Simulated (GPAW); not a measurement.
# HfTeS (P3m1) in GPAW: convergence with plane-wave cutoff (eV)

Aim: find how far plane-wave cutoff (eV) must go before the results for HfTeS settle, at r2SCAN. This setting moves, with any that are tied to it; all else stays.

Everything below comes from runs of GPAW 26.7.0. Logs are shortened: lines on timing, memory, paths and dates and some standing lists are left out, and cuts for length are marked. The log counts tension as positive stress, the text compression.

## Step 1: Starting point

The structure is trigonal, space group P3m1 (No. 156). Conventional cell: a = 3.815 Å, b = 3.815 Å, c = 6.606 Å, α = 90.00°, β = 90.00°, γ = 120.00°. Around Hf (site symmetry 3m) lie 3 S at 2.54 Å and 3 Te at 2.89 Å. Te (site symmetry 3m) has 3 Hf at 2.89 Å as nearest neighbours. S (site symmetry 3m) has 3 Hf at 2.54 Å as nearest neighbours.

The cell comes from a database or a generator and needn't be the stable form of this composition.

## Step 2: With plane-wave cutoff (eV) 200

run.py

```python
from ase.dft.bandgap import bandgap
from ase.io import read, write
from ase.units import GPa
from gpaw import GPAW, PW

atoms = read('HfTeS.xyz')

calc = GPAW(mode=PW(200),
            xc='MGGA_X_R2SCAN+MGGA_C_R2SCAN',
            kpts={'size': (6, 6, 3), 'gamma': True},
            occupations={'name': 'fermi-dirac', 'width': 0.05},
            nbands=24,
            convergence={'density': 1e-05, 'energy': 1e-05},
            maxiter=100,
            txt='gpaw.txt')
atoms.calc = calc
energy = atoms.get_potential_energy()
forces = atoms.get_forces()
stress = atoms.get_stress()
calc.write('gs.gpw')
write('result.traj', atoms)
print(f'Energy: {energy:.6f} eV')
print('Forces (eV/A):')
print(forces.round(4))
print('Stress (GPa):', (stress / GPa).round(3))
print('Fermi level:', round(calc.get_fermi_level(), 4), 'eV')
print(f'Gap: {bandgap(calc)[0]:.4f} eV, direct: {bandgap(calc, direct=True)[0]:.4f} eV')
```

HfTeS.xyz

```xyz
3
Lattice="3.8153823525 0.0000000000 0.0000000000 -1.9076911762 3.3042180424 0.0000000000 0.0000000000 0.0000000000 6.6061161862" Properties=species:S:1:pos:R:3 pbc="T T T"
Hf    -0.0000000002      2.2028120284      0.1972687367
Te     0.0000000000      0.0000000000      4.9375777778
S      1.9076911765      1.1014060140      1.4712762779
```

Potentials or basis: GPAW PAW data sets (gpaw-data 1.2.1), pw.

The run is started by

```
$ OMP_NUM_THREADS=1 python run.py
```

gpaw.txt:

```text
__  _  _
 | _ |_)|_||  |
 |__||  | ||/\| - 26.7.0

Input parameters:
  mode=PW(ecut=200.0),
  convergence={'density': 1e-05, 'energy': 1e-05},
  kpts=MonkhorstPack(size=(6, 6, 3), gamma=True),
  maxiter=100,
  nbands=24,
  occupations=Occupations(name='fermi-dirac', width=0.05),
  xc=XC(name='MGGA_X_R2SCAN+MGGA_C_R2SCAN')

Diagonalizing LCAO Hamiltonian
Converting LCAO to pw mode

       Te

             S
         Hf

Atoms  # Å, Bohr magnetons
|   | symbol |         x |        y |        z |    initial magnetic moments |
|---|--------|-----------|----------|----------|-----------------------------|
| 0 |     Hf | -0.000000 | 2.202812 | 0.197269 | ( 0.0000,  0.0000,  0.0000) |
| 1 |     Te |  0.000000 | 0.000000 | 4.937578 | ( 0.0000,  0.0000,  0.0000) |
| 2 |      S |  1.907691 | 1.101406 | 1.471276 | ( 0.0000,  0.0000,  0.0000) |

Unit cell  # Å
| periodic |         x |        y |        z |  lengths |     angles |
|----------|-----------|----------|----------|----------|------------|
|      yes |  3.815382 | 0.000000 | 0.000000 | 3.815382 |  90.000000 |
|      yes | -1.907691 | 3.304218 | 0.000000 | 3.815382 |  90.000000 |
|      yes |  0.000000 | 0.000000 | 6.606116 | 6.606116 | 120.000000 |

Number of symmetries: 6
Symmetry operations  # r_c * U_cc + t_c -> r_c
|   | kind |            matrix            |
|---|------|------------------------------|
| 0 |  σ   |  1, 1, 0,  0,-1, 0,  0, 0, 1 |
| 1 |  E   |  1, 0, 0,  0, 1, 0,  0, 0, 1 |
| 2 |  C3  |  0, 1, 0, -1,-1, 0,  0, 0, 1 |
| 3 |  σ   |  0,-1, 0, -1, 0, 0,  0, 0, 1 |
| 4 |  σ   | -1, 0, 0,  1, 1, 0,  0, 0, 1 |
| 5 |  C3  | -1,-1, 0,  1, 0, 0,  0, 0, 1 |

BZ-sampling:
  Number of BZ points: 108
  Number of IBZ points: 17

  Monkhorst-Pack size: [6, 6, 3]
  Monkhorst-Pack shift: [0.08333333333333333, 0.08333333333333333, 0.0]

K-points  # in reciprocal-cell coordinates
|     |                                coordinates |     weight |
|-----|--------------------------------------------|------------|
|   0 | (  0.00000000,   0.00000000,   0.00000000) | 0.00925926 |
|   1 | (  0.00000000,   0.00000000,   0.33333333) | 0.01851852 |
|   2 | (  0.16666667,   0.00000000,  -0.33333333) | 0.05555556 |
|   3 | (  0.16666667,   0.00000000,   0.00000000) | 0.05555556 |
|   4 | (  0.16666667,   0.00000000,   0.33333333) | 0.05555556 |
|   5 | (  0.33333333,  -0.16666667,   0.00000000) | 0.05555556 |
|   6 | (  0.33333333,  -0.16666667,   0.33333333) | 0.11111111 |
|   7 | (  0.33333333,   0.00000000,  -0.33333333) | 0.05555556 |
|   8 | (  0.33333333,   0.00000000,   0.00000000) | 0.05555556 |
|   9 | (  0.33333333,   0.00000000,   0.33333333) | 0.05555556 |
| ... |                                            |            |
|  16 | (  0.50000000,   0.50000000,   0.33333333) | 0.05555556 |

Plane wave coefficients: 555
Cutoff: 200.0 eV

Spin-components: 1 (collinear spins)
Bands:           24
Projectors:      16
Spin-degeneracy: 2
Datatype:        complex128

Parallelization:
  kpt:    1
  domain: 1
  band:   1

Density:
  Valence electrons: 24.0
  Components: 1
  Grid points: [14 14 24]
  Charge: 0.0  # |e|

Potential:
  Grid points: [14 14 24]

species:
  Hf:
    name:    Hafnium
    Z:       72.0
    valence: 12
    core:    60
    charge:  0.0  # [|e|]
    compensation charges:
      type: gauss
      rc: 0.41  # [Å]
      lmax: 2
    cutoffs:
      filter: 2.36  # [Å]
      core: 4.02  # [Å]
    projectors
    | kind |    occ | energy [eV] | rcut [Å] |
    |------|--------|-------------|----------|
    |   5s |  2.000 |     -66.831 |    1.397 |
    |   6s |  2.000 |      -5.097 |    1.397 |
    |   5p |  6.000 |     -35.599 |    1.307 |
    |   6p |  0.000 |      -1.401 |    1.307 |
    |   5d |  2.000 |      -2.699 |    1.334 |
    |    d |        |      24.513 |    1.334 |

    Using partial waves for Hf as LCAO basis

  Te:
    name:    Tellurium
    Z:       52.0
    valence: 6
    core:    46
    charge:  0.0  # [|e|]
    compensation charges:
      type: gauss
      rc: 0.36  # [Å]
      lmax: 2
    cutoffs:
      filter: 2.09  # [Å]
      core: 3.17  # [Å]
    projectors
    | kind |    occ | energy [eV] | rcut [Å] |
    |------|--------|-------------|----------|
    |   5s |  2.000 |     -15.089 |    1.180 |
    |   5p |  4.000 |      -5.955 |    1.196 |
    |    s |        |      12.123 |    1.180 |
    |    p |        |      21.256 |    1.196 |
    |    d |        |       0.000 |    1.238 |

    Using partial waves for Te as LCAO basis

  S:
    name:    Sulfur
    Z:       16.0
    valence: 6
    core:    10
    charge:  0.0  # [|e|]
    compensation charges:
      type: gauss
      rc: 0.24  # [Å]
      lmax: 2
    cutoffs:
      filter: 1.77  # [Å]
      core: 1.66  # [Å]
    projectors
    | kind |    occ | energy [eV] | rcut [Å] |
    |------|--------|-------------|----------|
    |   3s |  2.000 |     -17.254 |    0.974 |
    |   3p |  4.000 |      -7.008 |    0.979 |
    |    s |        |       9.957 |    0.974 |
    |    p |        |      20.203 |    0.979 |
    |    d |        |       0.000 |    0.900 |

    Using partial waves for S as LCAO basis

Reference energy: -605534.418607  # eV

eigensolver:
  PPCG
  Converge bands: occupied
  niter=2

density mixing:
  MSR1-Mixer
  Pratt-step length: 0.05
  Maximum mixing coefficient: 0.75
  Old densities: 10
  SVD Regularization: 0.005
  Good broyden scale: 1.0
  Trust region scale: 1.0
  Backstep threshold: 4.0
  History deletion threshold: 6.0
  Fourier metric: weight=20.0, sigma=0.015

occupation numbers:
  Fermi-Dirac:
    width: 0.0500  # eV

poisson solver:
  ecut: 1600.0  # eV

xc functional:
  name: MGGA_X_R2SCAN+MGGA_C_R2SCAN with 2 nearest neighbor stencil

convergence criteria:
[... 6 lines left out ...]
|iter     | |      energy | eigst |  dens |
|---------|-|-------------|-------|-------|
|iter:   1| |  -54.486294 | -0.42 |       |
|iter:   2| |  -50.240784 | -1.72 | -1.09 |
|iter:   3| |  -50.516041 | -1.10 | -1.09 |
|iter:   4| |  -50.055284 | -1.58 | -1.13 |
|iter:   5| |  -50.065145 | -2.96 | -1.74 |
|iter:   6| |  -50.056061 | -3.48 | -1.94 |
|iter:   7| |  -50.056136 | -4.40 | -2.47 |
|iter:   8| |  -50.055871 | -5.23 | -2.83 |
|iter:   9| |  -50.055812 | -6.33 | -3.36 |
|iter:  10| |  -50.055821c| -7.27 | -3.85 |
|iter:  11| |  -50.055824c| -7.57c| -4.44 |
|iter:  12| |  -50.055824c| -8.35c| -5.30c|

Converged in 12 steps
Energy contributions relative to reference atoms: (reference = -605534.418607)

Energy contributions:
  Kinetic:          28.880578
  Coulomb:         -29.889128
  Zero:              0.196367
  External:          0.000000
  Xc:              -49.241691
  Entropy:          -0.003901
  Spinorbit:         0.000000
  ----------------------------
  Free energy:     -50.057775
  Extrapolated:    -50.055824

dipole moment: (-9.986921, -12.933593, -19.057648)  # |e|*Ang

Fermi level: 6.077
Eigenvalues  # (at kpt = [0.000, 0.000, 0.000])
| band index |      eig [eV] | occ [0-2] |
|------------|---------------|-----------|
|          0 |       -59.100 |     2.000 |
|        ... |               |           |
|          4 |        -8.543 |     2.000 |
|          5 |        -5.939 |     2.000 |
|          6 |         0.278 |     2.000 |
|          7 |         1.823 |     2.000 |
|          8 |         1.823 |     2.000 |
|          9 |         4.652 |     2.000 |
[... 8 lines left out ...]
|         18 |        11.912 |     0.000 |
|         19 |        14.143 |     0.000 |
|        ... |               |           |
|         23 |        17.903 |     0.000 |

Gap: 0.202 eV
Transition (v -> c):
  (s=0, k=0, n=11, [0.00, 0.00, 0.00]) -> (s=0, k=16, n=12, [0.50, 0.50, 0.33])
Direct/indirect transitions are different
Direct gap: 0.851 eV
Transition at: (s=0, k=0, n=11, [0.00, 0.00, 0.00])

Forces  # eV/Ang
|        x |       y |        z |
|----------|---------|----------|
| -0.00000 | 0.00000 | -0.10103 |  # Hf   0
| -0.00000 | 0.00000 | -0.01813 |  # Te   1
| -0.00000 | 0.00000 |  0.11818 |  # S    2

Stress tensor  # eV/Ang^3
|         x |         y |        z |
|-----------|-----------|----------|
|  0.006755 | -0.000000 | 0.000000 |
| -0.000000 |  0.006755 | 0.000000 |
|  0.000000 |  0.000000 | 0.008809 |

# Writing to gs.gpw (mode='')
```

stdout:

```text
Energy: -50.055824 eV
Forces (eV/A):
[[-0.      0.     -0.101 ]
 [-0.      0.     -0.0181]
 [-0.      0.      0.1182]]
Stress (GPa): [ 1.082  1.082  1.411  0.     0.    -0.   ]
Fermi level: 6.0765 eV
Gap: 0.2023 eV, direct: 0.8512 eV
```

It took 13 s on 1 thread of Intel Xeon Platinum 8559C (Emerald Rapids), shared host; peak memory 0.31 GiB.

What came out:

* Free energy: -50.0578 eV
* Pressure: -1.2 GPa
* Largest force: 0.118 eV/Å
* Band gap on the k mesh: 0.20 eV, indirect (least direct gap 0.85 eV)

## Step 3: With plane-wave cutoff (eV) 250

Changes to run.py since step 2:

```diff
@@ -7,3 +7,3 @@
 
-calc = GPAW(mode=PW(200),
+calc = GPAW(mode=PW(250),
             xc='MGGA_X_R2SCAN+MGGA_C_R2SCAN',
```

HfTeS.xyz is that of step 2.

Potentials or basis: GPAW PAW data sets (gpaw-data 1.2.1), pw.

The run is started by

```
$ OMP_NUM_THREADS=1 python run.py
```

Run time: 13 s. Hardware: 1 thread of Intel Xeon Platinum 8559C (Emerald Rapids), shared host; peak memory 0.32 GiB.

What came out:

| Property | Result |
| --- | --- |
| Free energy | -50.3969 eV |
| Pressure | -1.0 GPa |
| Largest force | 0.105 eV/Å |
| Band gap on the k mesh | 0.20 eV, indirect (least direct gap 0.84 eV) |

## Step 4: With plane-wave cutoff (eV) 300

Changes to run.py since step 3:

```diff
@@ -7,3 +7,3 @@
 
-calc = GPAW(mode=PW(250),
+calc = GPAW(mode=PW(300),
             xc='MGGA_X_R2SCAN+MGGA_C_R2SCAN',
```

HfTeS.xyz is that of step 3.

The run is started by

```
$ OMP_NUM_THREADS=1 python run.py
```

Wall time 16 s (1 thread of Intel Xeon Platinum 8559C (Emerald Rapids), shared host); peak memory 0.33 GiB.

What came out:

```yaml
Free_energy: -50.5771 eV
Pressure: -0.3 GPa
Largest_force: 0.097 eV/Å
Band_gap_on_the_k_mesh: 0.20 eV, indirect (least direct gap 0.84 eV)
```

## Step 5: With plane-wave cutoff (eV) 350

Changes to run.py since step 4:

```diff
@@ -7,3 +7,3 @@
 
-calc = GPAW(mode=PW(300),
+calc = GPAW(mode=PW(350),
             xc='MGGA_X_R2SCAN+MGGA_C_R2SCAN',
```

HfTeS.xyz is that of step 4.

The run is started by

```
$ OMP_NUM_THREADS=1 python run.py
```

Run time: 25 s. Hardware: 1 thread of Intel Xeon Platinum 8559C (Emerald Rapids), shared host; peak memory 0.33 GiB.

Results:

- Free energy: -50.6559 eV
- Pressure: 0.1 GPa
- Largest force: 0.096 eV/Å
- Band gap on the k mesh: 0.20 eV, indirect (least direct gap 0.84 eV)

## Step 6: With plane-wave cutoff (eV) 400

Changes to run.py since step 5:

```diff
@@ -7,3 +7,3 @@
 
-calc = GPAW(mode=PW(350),
+calc = GPAW(mode=PW(400),
             xc='MGGA_X_R2SCAN+MGGA_C_R2SCAN',
```

HfTeS.xyz is that of step 5.

Potentials or basis: GPAW PAW data sets (gpaw-data 1.2.1), pw.

The run is started by

```
$ OMP_NUM_THREADS=1 python run.py
```

It took 27 s on 1 thread of Intel Xeon Platinum 8559C (Emerald Rapids), shared host; peak memory 0.34 GiB.

What came out:

```yaml
Free_energy: -50.6892 eV
Pressure: 0.3 GPa
Largest_force: 0.098 eV/Å
Band_gap_on_the_k_mesh: 0.20 eV, indirect (least direct gap 0.84 eV)
```

## Step 7: With plane-wave cutoff (eV) 500

Changes to run.py since step 6:

```diff
@@ -7,3 +7,3 @@
 
-calc = GPAW(mode=PW(400),
+calc = GPAW(mode=PW(500),
             xc='MGGA_X_R2SCAN+MGGA_C_R2SCAN',
```

HfTeS.xyz is that of step 6.

The run is started by

```
$ OMP_NUM_THREADS=1 python run.py
```

It took 32 s on 1 thread of Intel Xeon Platinum 8559C (Emerald Rapids), shared host; peak memory 0.35 GiB.

The run converged. Its results:

```
Free energy            : -50.7111 eV
Pressure               : 0.5 GPa
Largest force          : 0.099 eV/Å
Band gap on the k mesh : 0.20 eV, indirect (least direct gap 0.84 eV)
```

## Step 8: With plane-wave cutoff (eV) 600

Changes to run.py since step 7:

```diff
@@ -7,3 +7,3 @@
 
-calc = GPAW(mode=PW(500),
+calc = GPAW(mode=PW(600),
             xc='MGGA_X_R2SCAN+MGGA_C_R2SCAN',
```

HfTeS.xyz is that of step 7.

The run is started by

```
$ OMP_NUM_THREADS=1 python run.py
```

Wall time 48 s (1 thread of Intel Xeon Platinum 8559C (Emerald Rapids), shared host); peak memory 0.38 GiB.

The run converged. Its results:

* Free energy: -50.7189 eV
* Pressure: 0.5 GPa
* Largest force: 0.099 eV/Å
* Band gap on the k mesh: 0.20 eV, indirect (least direct gap 0.84 eV)

## Step 9: With plane-wave cutoff (eV) 800

Changes to run.py since step 8:

```diff
@@ -7,3 +7,3 @@
 
-calc = GPAW(mode=PW(600),
+calc = GPAW(mode=PW(800),
             xc='MGGA_X_R2SCAN+MGGA_C_R2SCAN',
```

HfTeS.xyz is that of step 8.

Potentials or basis: GPAW PAW data sets (gpaw-data 1.2.1), pw.

The run is started by

```
$ OMP_NUM_THREADS=1 python run.py
```

Wall time 57 s (1 thread of Intel Xeon Platinum 8559C (Emerald Rapids), shared host); peak memory 0.41 GiB.

It converged, with:

| Quantity | Value |
| --- | --- |
| Free energy | -50.7248 eV |
| Pressure | 0.5 GPa |
| Largest force | 0.099 eV/Å |
| Band gap on the k mesh | 0.20 eV, indirect (least direct gap 0.84 eV) |

## Step 10: With plane-wave cutoff (eV) 1000

Changes to run.py since step 9:

```diff
@@ -7,3 +7,3 @@
 
-calc = GPAW(mode=PW(800),
+calc = GPAW(mode=PW(1000),
             xc='MGGA_X_R2SCAN+MGGA_C_R2SCAN',
```

HfTeS.xyz is that of step 9.

The run is started by

```
$ OMP_NUM_THREADS=1 python run.py
```

Wall time 96 s (1 thread of Intel Xeon Platinum 8559C (Emerald Rapids), shared host); peak memory 0.45 GiB.

The run converged. Its results:

* Free energy: -50.7267 eV
* Pressure: 0.5 GPa
* Largest force: 0.099 eV/Å
* Band gap on the k mesh: 0.20 eV, indirect (least direct gap 0.84 eV)

## Step 11: The series at a glance

| plane-wave cutoff (eV) | energy less the tightest run, at zero smearing (meV/atom) | pressure (GPa) | largest force (eV/Å) | SCF cycles | CPU time (s) | peak memory (GiB) |
| --- | --- | --- | --- | --- | --- | --- |
| 200 | 222.98 | -1.19 | 0.118 | 12 | 13 | 0.31 |
| 250 | 109.96 | -1.05 | 0.105 | 12 | 13 | 0.32 |
| 300 | 49.88 | -0.34 | 0.097 | 12 | 16 | 0.33 |
| 350 | 23.61 | 0.12 | 0.096 | 12 | 25 | 0.33 |
| 400 | 12.51 | 0.32 | 0.098 | 12 | 27 | 0.34 |
| 500 | 5.19 | 0.46 | 0.099 | 12 | 32 | 0.35 |
| 600 | 2.60 | 0.50 | 0.099 | 12 | 48 | 0.38 |
| 800 | 0.64 | 0.52 | 0.099 | 12 | 57 | 0.41 |
| 1000 | 0.00 | 0.53 | 0.099 | 12 | 96 | 0.45 |

Against the tightest run, the energy stays within 1 meV/atom from 800 on; the pressure stays within 0.1 GPa from 500 on; the largest force stays within 0.005 eV/Å from 300 on. The tightest run that finished is the yardstick and may itself not be fully converged.

Caveats: the PAW data sets were made with another functional, which shifts forces and pressure a little; spin-orbit coupling is left out, which moves the levels of the heavy elements; an odd mesh through Γ misses points on the zone boundary, where band edges often lie.
